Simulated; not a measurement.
# B2O3: phonons, part 3 of 3

Aim: for B2O3, 3 runs in a chain (phonons).

DFT LDA, scalar-relativistic, plane waves, PAW.

## (4) Zone-centre phonons at 26 GPa

It takes the final geometry of an earlier run.

input.yaml

```yaml
crystal:
  lattice:
    - [3.7226565889, -2.1546600698, 0.0]
    - [3.7226565889, 2.1546600698, 0.0]
    - [0.0, 0.0, 3.9691679562]
  atoms:
    - { symbol: B, position: [1.0083724491, 0.668241113, 0.5678276767] }
    - { symbol: B, position: [-0.0083724491, 0.331758887, 0.0678276767] }
    - { symbol: B, position: [0.668241113, 1.0083724491, 0.0678276767] }
    - { symbol: B, position: [0.331758887, -0.0083724491, 0.5678276767] }
    - { symbol: O, position: [0.2888627075, 0.7111372925, 0.4776768531] }
    - { symbol: O, position: [0.7111372925, 0.2888627075, -0.0223231469] }
    - { symbol: O, position: [0.0521606224, 0.3332138576, 0.4296338967] }
    - { symbol: O, position: [0.9478393776, 0.6667861424, 0.9296338967] }
    - { symbol: O, position: [0.3332138576, 0.0521606224, 0.9296338967] }
    - { symbol: O, position: [0.6667861424, 0.9478393776, 0.4296338967] }
scf:
  occupations: { method: fixed }
output: {}
hamiltonian:
  xc: lda
basis:
  ecutwfc: 600
kpoints:
  mp_grid: { grid: [6, 6, 6] }
phonons:
  method: dfpt
  dielectric: true
  eigenvectors: true
  rigid_motions: translations
  raman: true
```

Launch:

```bash
$ dft run input.yaml --threads 4 --pin off --max-ram 10240MiB --backend cpu --events-out ev --progress --plain --runs-dir out
```

The log of the run:

```text
Warning: RAYON_NUM_THREADS=4 ignored (pool sized by the plan → 4); use --threads N
[... 7 set-up lines as earlier in the session ...]
Crystal: 10 atoms, lattice volume = 63.674 Å³
Basis set: ecut = 600 eV, 2105 PW (Γ), exchange–correlation on 72×72×64 points (8 copies of the dense FFT grid, shifted against one another)
Bands: 34, of which v1, the nominal top of the filled ones, is band 24 counted from 1 (23 counted from 0)
[... 1 set-up line as earlier in the session ...]
k-points: 112 of 216 (irreducible under 1 space group operation, time reversal used)
[... 10 set-up lines as earlier in the session ...]
SCF iter   1: F=—  HF=-3939.935301 eV  |F-HF|=—  |Δ(HF+E_count)|=         —  Δρ=1.09e-2  dr2=5.11e-2  ethr=1.77e-3  ⟨swp⟩=5.1  Hψ=15052  notcnv=0  defer=840
preconditioner: auto → Resta (q_TF=auto, 2.603 Å⁻¹)  ε∞=3.5  [insulator: Δε(μ)=8.405 eV  Ē_g=20.478 eV  n_scr=20 (ndim 8)  ℏωp=32.2 eV  f_vac=0.000  ε∞_Penn≈3.5]
SCF iter   2: F=—  HF=-3939.921443 eV  |F-HF|=—  |Δ(HF+E_count)|=   1.39e-2  Δρ=3.88e-3  dr2=4.56e-3  ethr=1.06e-4  ⟨swp⟩=3.0  Hψ=7508  notcnv=0  defer=896
SCF iter   3: F=—  HF=-3939.920181 eV  |F-HF|=—  |Δ(HF+E_count)|=   1.26e-3  Δρ=1.46e-3  dr2=7.61e-4  ethr=9.51e-6  ⟨swp⟩=2.0  Hψ=3559  notcnv=0  defer=896
SCF iter   4: F=—  HF=-3939.919943 eV  |F-HF|=—  |Δ(HF+E_count)|=   2.38e-4  Δρ=2.10e-4  dr2=1.91e-5  ethr=1.58e-6  ⟨swp⟩=2.5  Hψ=6038  notcnv=0  defer=858
SCF iter   5: F=—  HF=-3939.919941 eV  |F-HF|=—  |Δ(HF+E_count)|=   2.40e-6  Δρ=1.07e-4  dr2=5.69e-6  ethr=3.97e-8  ⟨swp⟩=2.0  Hψ=5566  notcnv=0  defer=603
SCF iter   6: F=—  HF=-3939.919940 eV  |F-HF|=—  |Δ(HF+E_count)|=   1.15e-6  Δρ=1.52e-5  dr2=6.16e-8  ethr=1.18e-8  ⟨swp⟩=2.0  Hψ=5552  notcnv=0  defer=500
SCF iter   7: F=—  HF=-3939.919941 eV  |F-HF|=—  |Δ(HF+E_count)|=   1.40e-6  Δρ=3.20e-6  dr2=5.67e-9  ethr=1.28e-10  ⟨swp⟩=2.4  Hψ=5352  notcnv=0  defer=491
SCF iter   8: F=—  HF=-3939.919941 eV  |F-HF|=—  |Δ(HF+E_count)|=  2.09e-10  Δρ=6.35e-7  dr2=2.46e-10  ethr=1.18e-11  ⟨swp⟩=2.4  Hψ=5848  notcnv=0  defer=491
SCF iter   9: F=-3939.919941 eV  HF=-3939.919941 eV  |F-HF|=4.55e-13  |Δ(HF+E_count)|=  1.50e-11  Δρ=9.43e-8  dr2=4.86e-12  ethr=1.00e-12  ⟨swp⟩=15.2  Hψ=23362  notcnv=0
SCF 1 converged in 9 iterations: F = -3939.919941 eV  dr2 = 4.86e-12
NSCF: frozen V_eff on 2 k-points
DFPT response loops at Γ: preconditioner auto → none (the input reference at scf.mixing.eps_inf says where Resta's filter doesn't serve); β = 0.50; Broyden in place of MSR1
── the response to a field inside a basis, on 6×6×6 k-points: an SCF that follows is theirs, and a resumed run solves both again ──
Bands: 25, of which v1, the nominal top of the filled ones, is band 24 counted from 1 (23 counted from 0)
k-points: 36 of 216 (time reversal used)
[... 2 lines left out ...]
Eigensolver: Dense (36 Hₖ)
[... 7 lines left out ...]
SCF 1 converged in 6 iterations: F = -3939.895017 eV  dr2 = 1.17e-11
DFPT response loops at Γ: mixed as the last ones told, above
DFPT response loops at Γ: mixed as the last ones told, above
DFPT response loops at Γ: mixed as the last ones told, above
SCF converged after 9 iterations
Free energy (F): -3939.919941 eV
Harris-Foulkes:  -3939.919941 eV  (|F-HF|=4.55e-13)
Internal energy: -3939.919941 eV  (E = F + TS)
E sigma→0 (E₀):  -3939.919941 eV
Fermi energy:    7.905651 eV
--- Per-component energies (eV) ---
  E_band       = -30.154147
  E_kinetic    = 1281.954489
  E_local      = -2096.980312  (includes V_loc(G=0)·N_el)
  E_nonlocal   = 353.205093
  E_hartree    = 697.370131
  E_xc         = -567.809538
  E_vxc        = -718.165666  (∫ρ·V_xc dr)
  E_paw        = -1183.337366  (= ΣΔE_a)
  E_vpaw       = -244.911872  (= ΣTr[D̂ρ^β])
  E_aug_tail   = 0.003831  (compensation charges beyond the density's cutoff)
  E_ewald      = -2425.091135
  E_core_change = 0.764866  (= ΣΔE_core)
  E_smearing   = -0.000000  (= −TS)
  E_closure    = -0.000000  (closes the sum)
  Σ components = -3939.919941   (vs F -3939.919941, Δ=0.00e0)
--- Band table (eV; the first three rows and the last of 112) ---
[... 4 lines left out ...]
--- Phonons (Γ-DFPT): 9 representative perturbations + reference, on 112 of 216 k-points (Σ response iterations 33) ---
  k mesh reduced under 1 symmetry operation, with k and −k counted as one. Each operation leaves every solved perturbation unchanged. A smaller set is not considered because the run solves the response to a homogeneous field
  ASR residual: 2.705e-5 → 0.000e0 eV/Å²; symmetrization residual: 1.646e-6 eV/Å²
  ASR residual per site (eV/Å²): 1.24e-5 1.24e-5 1.24e-5 1.24e-5 2.71e-5 2.71e-5 1.46e-5 1.46e-5 1.46e-5 1.46e-5
  Γ frequencies (cm⁻¹): 0.00 0.00 0.00 336.09 378.72 380.95 413.18 531.27 553.33 597.05 622.28 633.13 697.05 759.44 793.12 890.19 916.05 928.26 976.03 982.52 991.88 992.75 995.55 1056.73 1078.88 1118.34 1227.76 1275.49 1317.35 1323.55
  ε∞ (high-frequency dielectric tensor):
        3.209353    -0.000000     0.000000
       -0.000000     3.088611    -0.000000
        0.000000    -0.000000     3.144448
  ε⁰ (static dielectric tensor: ions relaxed, cell fixed):
        5.750626    -0.000000     0.000000
       -0.000000     5.629479     0.000000
        0.000000     0.000000     6.063000
  ε⁰ − ε∞ (ionic part):
        2.541273    -0.000000    -0.000000
       -0.000000     2.540868     0.000000
       -0.000000     0.000000     2.918553
  softest optical mode at Γ: 336.09 cm⁻¹; the repairs (sum rule, projections) moved no ω² at Γ by more than (1.36 cm⁻¹)²
  Born effective charges Z* (e; rows j = field, columns β = displacement):
    site 0:
         2.68212   -0.26486   -0.15824
         0.10656    2.33011    0.06705
         0.05976    0.00930    2.43283
    site 1:
         2.68212   -0.26486    0.15824
         0.10656    2.33011   -0.06705
        -0.05976   -0.00930    2.43283
    site 2:
         2.68212    0.26486   -0.15824
        -0.10656    2.33011   -0.06705
         0.05976   -0.00930    2.43283
    site 3:
         2.68212    0.26486    0.15824
        -0.10656    2.33011    0.06705
        -0.05976    0.00930    2.43283
    site 4:
        -2.62862   -0.00000   -0.00000
        -0.00000   -1.16613   -0.08611
        -0.00000   -0.03688   -1.11021
    site 5:
        -2.62862    0.00000   -0.00000
         0.00000   -1.16613    0.08611
        -0.00000    0.03688   -1.11021
    site 6:
        -1.36781   -0.41076   -0.35992
        -0.46912   -1.74704    0.12808
        -0.22069    0.18114   -1.87773
    site 7:
        -1.36781   -0.41076    0.35992
        -0.46912   -1.74704   -0.12808
         0.22069   -0.18114   -1.87773
    site 8:
        -1.36781    0.41076   -0.35992
         0.46912   -1.74704   -0.12808
        -0.22069   -0.18114   -1.87773
    site 9:
        -1.36781    0.41076    0.35992
         0.46912   -1.74704    0.12808
         0.22069    0.18114   -1.87773
  Z* charge neutrality: 4.274e-5 e pre-enforcement
  k-mesh period / interband length: 23.8 Å / 1.04 Å = 22.84 at k = (0.0000, 0.0000, 0.0000), direct gap 8.694 eV — 14 or more, which is no proof of convergence
  Raman tensors (in the event stream and the table raman_tensors.tsv): an entry may err by 3.2e-3 Å², one of the second-order susceptibility by 3.8e-3 pm/V (basis, points and sum rule); their sum over the sites missed zero by 6.005e-5 Å² ahead of its enforcement
  optical modes at Γ without the LO–TO term, one row a degenerate level:
      ω (cm⁻¹)  modes    IR ((D/Å)²/amu)  static Raman (Å⁴/amu)  depolarisation
        336.09      1             0.4807                 0.9709           0.255
        378.72      1             0.2962                 0.0721           0.750
        380.95      1             0.0000                 0.2182           0.750
        413.18      1             0.0038                12.9632           0.000
        531.27      1             0.3109                 0.2189           0.750
        553.33      1             3.1394                 0.4683           0.718
        597.05      1             0.0000                 0.4128           0.750
        622.28      1             0.5392                 0.0431           0.750
        633.13      1             3.2817                 0.3628           0.750
        697.05      1             0.0000                 0.0935           0.750
        759.44      1             6.8382                 0.0113           0.750
        793.12      1             2.1785                 2.3796           0.357
        890.19      1             0.0000                 0.2548           0.750
        916.05      1             2.2384                 0.2151           0.750
        928.26      1             6.4955                 0.4912           0.555
        976.03      1             5.0168                 0.8079           0.750
        982.52      1             0.0000                 0.2770           0.750
        991.88      1            40.4533                 0.2225           0.750
        992.75      1            57.7572                 1.2356           0.374
        995.55      1            19.5667                 0.0001           0.750
       1056.73      1             0.0000                 1.5484           0.750
       1078.88      1            31.2161                 0.2384           0.750
       1118.34      1             0.0004                 0.0982           0.750
       1227.76      1             5.4886                 0.0047           0.750
       1275.49      1             4.8688                 2.0464           0.165
       1317.35      1             0.0000                 0.0001           0.750
       1323.55      1            48.8154                 0.3861           0.750
  optical modes at Γ + LO–TO along q̂ = [1.0000, 0.0000, 0.0000]:
      ω (cm⁻¹)  modes    IR ((D/Å)²/amu)  static Raman (Å⁴/amu)  depolarisation
        336.09      1             0.4807                 0.9709           0.255
        378.72      1             0.2962                 0.0721           0.750
        380.95      1             0.0000                 0.2182           0.750
        413.18      1             0.0038                12.9632           0.000
        531.27      1             0.3109                 0.2189           0.750
        553.33      1             3.1394                 0.4683           0.718
        597.05      1             0.0000                 0.4128           0.750
        624.23      1             0.0997                 0.0191           0.750
        633.13      1             3.2817                 0.3628           0.750
        697.05      1             0.0000                 0.0935           0.750
        779.95      1             1.2950                 0.1581           0.750
        793.12      1             2.1785                 2.3796           0.357
        890.19      1             0.0000                 0.2548           0.750
        920.57      1             0.2748                 0.0747           0.750
        928.26      1             6.4955                 0.4912           0.555
        982.52      1             0.0000                 0.2770           0.750
        985.04      1             0.5345                 0.7014           0.750
        991.88      1            40.4533                 0.2225           0.750
        992.75      1            57.7572                 1.2356           0.374
        995.55      1            19.5667                 0.0001           0.750
       1056.73      1             0.0000                 1.5484           0.750
       1118.34      1             0.0004                 0.0982           0.750
       1154.45      1             6.4179                 0.9910           0.750
       1227.76      1             5.4886                 0.0047           0.750
       1275.49      1             4.8688                 2.0464           0.165
       1317.35      1             0.0000                 0.0001           0.750
       1584.64      1            86.0422                 1.4167           0.750
  optical modes at Γ + LO–TO along q̂ = [0.0000, 1.0000, 0.0000]:
      ω (cm⁻¹)  modes    IR ((D/Å)²/amu)  static Raman (Å⁴/amu)  depolarisation
        336.09      1             0.4807                 0.9709           0.255
        380.86      1             0.0754                 0.0666           0.750
        380.95      1             0.0000                 0.2182           0.750
        413.18      1             0.0038                12.9632           0.000
        532.68      1             0.0609                 0.2316           0.750
        553.33      1             3.1394                 0.4683           0.718
        597.05      1             0.0000                 0.4128           0.750
        622.28      1             0.5392                 0.0431           0.750
        646.00      1             0.6900                 0.3744           0.750
        697.05      1             0.0000                 0.0935           0.750
        759.44      1             6.8382                 0.0113           0.750
        793.12      1             2.1785                 2.3796           0.357
        890.19      1             0.0000                 0.2548           0.750
        916.05      1             2.2384                 0.2151           0.750
        928.26      1             6.4955                 0.4912           0.555
        976.03      1             5.0168                 0.8079           0.750
        982.52      1             0.0000                 0.2770           0.750
        992.75      1            57.7572                 1.2356           0.374
        994.35      1             0.0017                 0.0714           0.750
       1056.73      1             0.0000                 1.5484           0.750
       1078.88      1            31.2161                 0.2384           0.750
       1118.34      1             0.0002                 0.1004           0.750
       1185.95      1             9.6335                 0.4020           0.750
       1275.49      1             4.8688                 2.0464           0.165
       1317.35      1             0.0000                 0.0001           0.750
       1323.55      1            48.8154                 0.3861           0.750
       1349.15      1            58.9361                 1.1635           0.750
  optical modes at Γ + LO–TO along q̂ = [0.0000, 0.0000, 1.0000]:
      ω (cm⁻¹)  modes    IR ((D/Å)²/amu)  static Raman (Å⁴/amu)  depolarisation
        339.77      1             0.1135                 0.8856           0.256
        378.72      1             0.2962                 0.0721           0.750
        380.95      1             0.0000                 0.2182           0.750
        413.21      1             0.0009                12.9734           0.000
        531.27      1             0.3109                 0.2189           0.750
        567.24      1             0.6721                 0.4295           0.709
        597.05      1             0.0000                 0.4128           0.750
        622.28      1             0.5392                 0.0431           0.750
        633.13      1             3.2817                 0.3628           0.750
        697.05      1             0.0000                 0.0935           0.750
        759.44      1             6.8382                 0.0113           0.750
        797.96      1             0.2359                 2.3685           0.317
        890.19      1             0.0000                 0.2548           0.750
        916.05      1             2.2384                 0.2151           0.750
        934.10      1             0.1486                 0.5474           0.317
        976.03      1             5.0168                 0.8079           0.750
        982.52      1             0.0000                 0.2770           0.750
        991.88      1            40.4533                 0.2225           0.750
        995.55      1            19.5667                 0.0001           0.750
       1056.73      1             0.0000                 1.5484           0.750
       1078.88      1            31.2161                 0.2384           0.750
       1118.34      1             0.0004                 0.0982           0.750
       1221.39      1            17.1448                 1.8602           0.286
       1227.76      1             5.4886                 0.0047           0.750
       1317.35      1             0.0000                 0.0001           0.750
       1323.55      1            48.8154                 0.3861           0.750
       1371.88      1            56.6083                 6.6710           0.602
```

Wall time 4.9 min (4 threads of AMD EPYC 7R43 (Zen 3), shared host); peak memory 1.9 GiB.

The optical modes at Γ, the three translations left out and without the macroscopic field of LO modes (i: imaginary):

| cm⁻¹ | THz | modes | IR intensity ((D/Å)²/amu) | Raman activity (Å⁴/amu) |
| --- | --- | --- | --- | --- |
| 336 | 10.08 | 1 | 0.48 | 1.0 |
| 379 | 11.35 | 1 | 0.30 | 0.1 |
| 381 | 11.42 | 1 | 0.00 | 0.2 |
| 413 | 12.39 | 1 | 0.00 | 13.0 |
| 531 | 15.93 | 1 | 0.31 | 0.2 |
| 553 | 16.59 | 1 | 3.14 | 0.5 |
| 597 | 17.90 | 1 | 0.00 | 0.4 |
| 622 | 18.66 | 1 | 0.54 | 0.0 |
| 633 | 18.98 | 1 | 3.28 | 0.4 |
| 697 | 20.90 | 1 | 0.00 | 0.1 |
| 759 | 22.77 | 1 | 6.84 | 0.0 |
| 793 | 23.78 | 1 | 2.18 | 2.4 |
| 890 | 26.69 | 1 | 0.00 | 0.3 |
| 916 | 27.46 | 1 | 2.24 | 0.2 |
| 928 | 27.83 | 1 | 6.50 | 0.5 |
| 976 | 29.26 | 1 | 5.02 | 0.8 |
| 983 | 29.46 | 1 | 0.00 | 0.3 |
| 992 | 29.74 | 1 | 40.45 | 0.2 |
| 993 | 29.76 | 1 | 57.76 | 1.2 |
| 996 | 29.85 | 1 | 19.57 | 0.0 |
| 1057 | 31.68 | 1 | 0.00 | 1.5 |
| 1079 | 32.34 | 1 | 31.22 | 0.2 |
| 1118 | 33.53 | 1 | 0.00 | 0.1 |
| 1228 | 36.81 | 1 | 5.49 | 0.0 |
| 1275 | 38.24 | 1 | 4.87 | 2.0 |
| 1317 | 39.49 | 1 | 0.00 | 0.0 |
| 1324 | 39.68 | 1 | 48.82 | 0.4 |

Displacements in the lowest optical mode (336 cm⁻¹), eigenvector over the root of the mass, scaled so that the longest move is 1.

| atom | x | y | z |
| --- | --- | --- | --- |
| B1 | 0.03 | -0.43 | -0.10 |
| B2 | -0.03 | 0.43 | -0.10 |
| B3 | 0.03 | 0.43 | -0.10 |
| B4 | -0.03 | -0.43 | -0.10 |
| O5 | 0.00 | -0.90 | 0.44 |
| O6 | 0.00 | 0.90 | 0.44 |
| O7 | -0.01 | -0.42 | -0.15 |
| O8 | 0.01 | 0.42 | -0.15 |
| O9 | -0.01 | 0.42 | -0.15 |
| O10 | 0.01 | -0.42 | -0.15 |

Displacements in the highest mode (1324 cm⁻¹), eigenvector over the root of the mass, scaled so that the longest move is 1.

```csv
atom,x,y,z
B1,0.57,-0.46,-0.30
B2,0.57,-0.46,0.30
B3,0.57,0.46,-0.30
B4,0.57,0.46,0.30
O5,-1.00,0.00,0.00
O6,-1.00,0.00,0.00
O7,0.11,0.08,0.01
O8,0.11,0.08,-0.01
O9,0.11,-0.08,0.01
O10,0.11,-0.08,-0.01
```

Diagonal Born charges in e, distinct sites:

```
atom   Z*xx   Z*yy   Z*zz   mean
  B1   2.68   2.33   2.43   2.48
  O5  -2.63  -1.17  -1.11  -1.63
  O7  -1.37  -1.75  -1.88  -1.66
```

Each polar mode adds Δε = (4.92064×10⁷/V)·S/ν² along z (S its oscillator strength in e²/amu, ν in cm⁻¹, V = 63.67 Å³):

```csv
ν (cm⁻¹),S_zz,Δε
336.1,0.0208,0.14
413.2,0.0002,0.00
553.3,0.1361,0.34
793.1,0.0944,0.12
928.3,0.2816,0.25
992.8,2.5035,1.96
1275.5,0.2110,0.10
```

The sum is 2.92; with ε∞,zz = 3.14 that makes 6.06, and the run's static tensor has 6.06.

Static, clamped-ion nonlinear coefficients d = χ⁽²⁾/2 (pm/V; columns xx yy zz yz xz xy):

```
x    0.0  0.0  0.0  0.0 -1.1  0.0
y    0.0  0.0  0.0 -0.6  0.0  0.0
z   -1.1 -0.6  1.0  0.0  0.0  0.0
```

## (5) The runs side by side

What follows sums up all 3 parts.

| quantity | value |
| --- | --- |
| optical modes at Γ (without the LO field) (step 2) | 285 to 1266 cm⁻¹ |
| ε∞, principal values (step 2) | 2.96, 3.01, 3.11 |
| ε0 with the ions free (step 2) | 6.0, 6.1, 6.2 |
| mean Born charges (step 2) | B +2.57, O -1.72 to -1.71 e |
| LO modes for q along y (step 2) | 294, 604, 922, 1093, 1239 cm⁻¹ |
| largest nonlinear optical d = χ⁽²⁾/2 | 1.1 pm/V |
| optical modes at Γ (without the LO field) (step 3) | 322 to 1293 cm⁻¹ |
| ε∞, principal values (step 3) | 3.02, 3.07, 3.15 |
| ε0 with the ions free (step 3) | 5.8, 5.9, 6.1 |
| mean Born charges (step 3) | B +2.52, O -1.69 to -1.67 e |
| LO modes for q along z (step 3) | 325, 547, 762, 871, 1177, 1328 cm⁻¹ |
| largest nonlinear optical d = χ⁽²⁾/2 | 1.1 pm/V |
| optical modes at Γ (without the LO field) (step 4) | 336 to 1324 cm⁻¹ |
| ε∞, principal values (step 4) | 3.09, 3.14, 3.21 |
| ε0 with the ions free (step 4) | 5.6, 5.8, 6.1 |
| mean Born charges (step 4) | B +2.48, O -1.66 to -1.63 e |
| LO modes for q along z (step 4) | 340, 567, 798, 934, 1221, 1372 cm⁻¹ |
| largest nonlinear optical d = χ⁽²⁾/2 | 1.1 pm/V |

No zone-centre mode (step 2) is imaginary. That tests stability at Γ alone. All optical modes at Γ (step 3) are real. All optical modes at Γ (step 4) are real. 
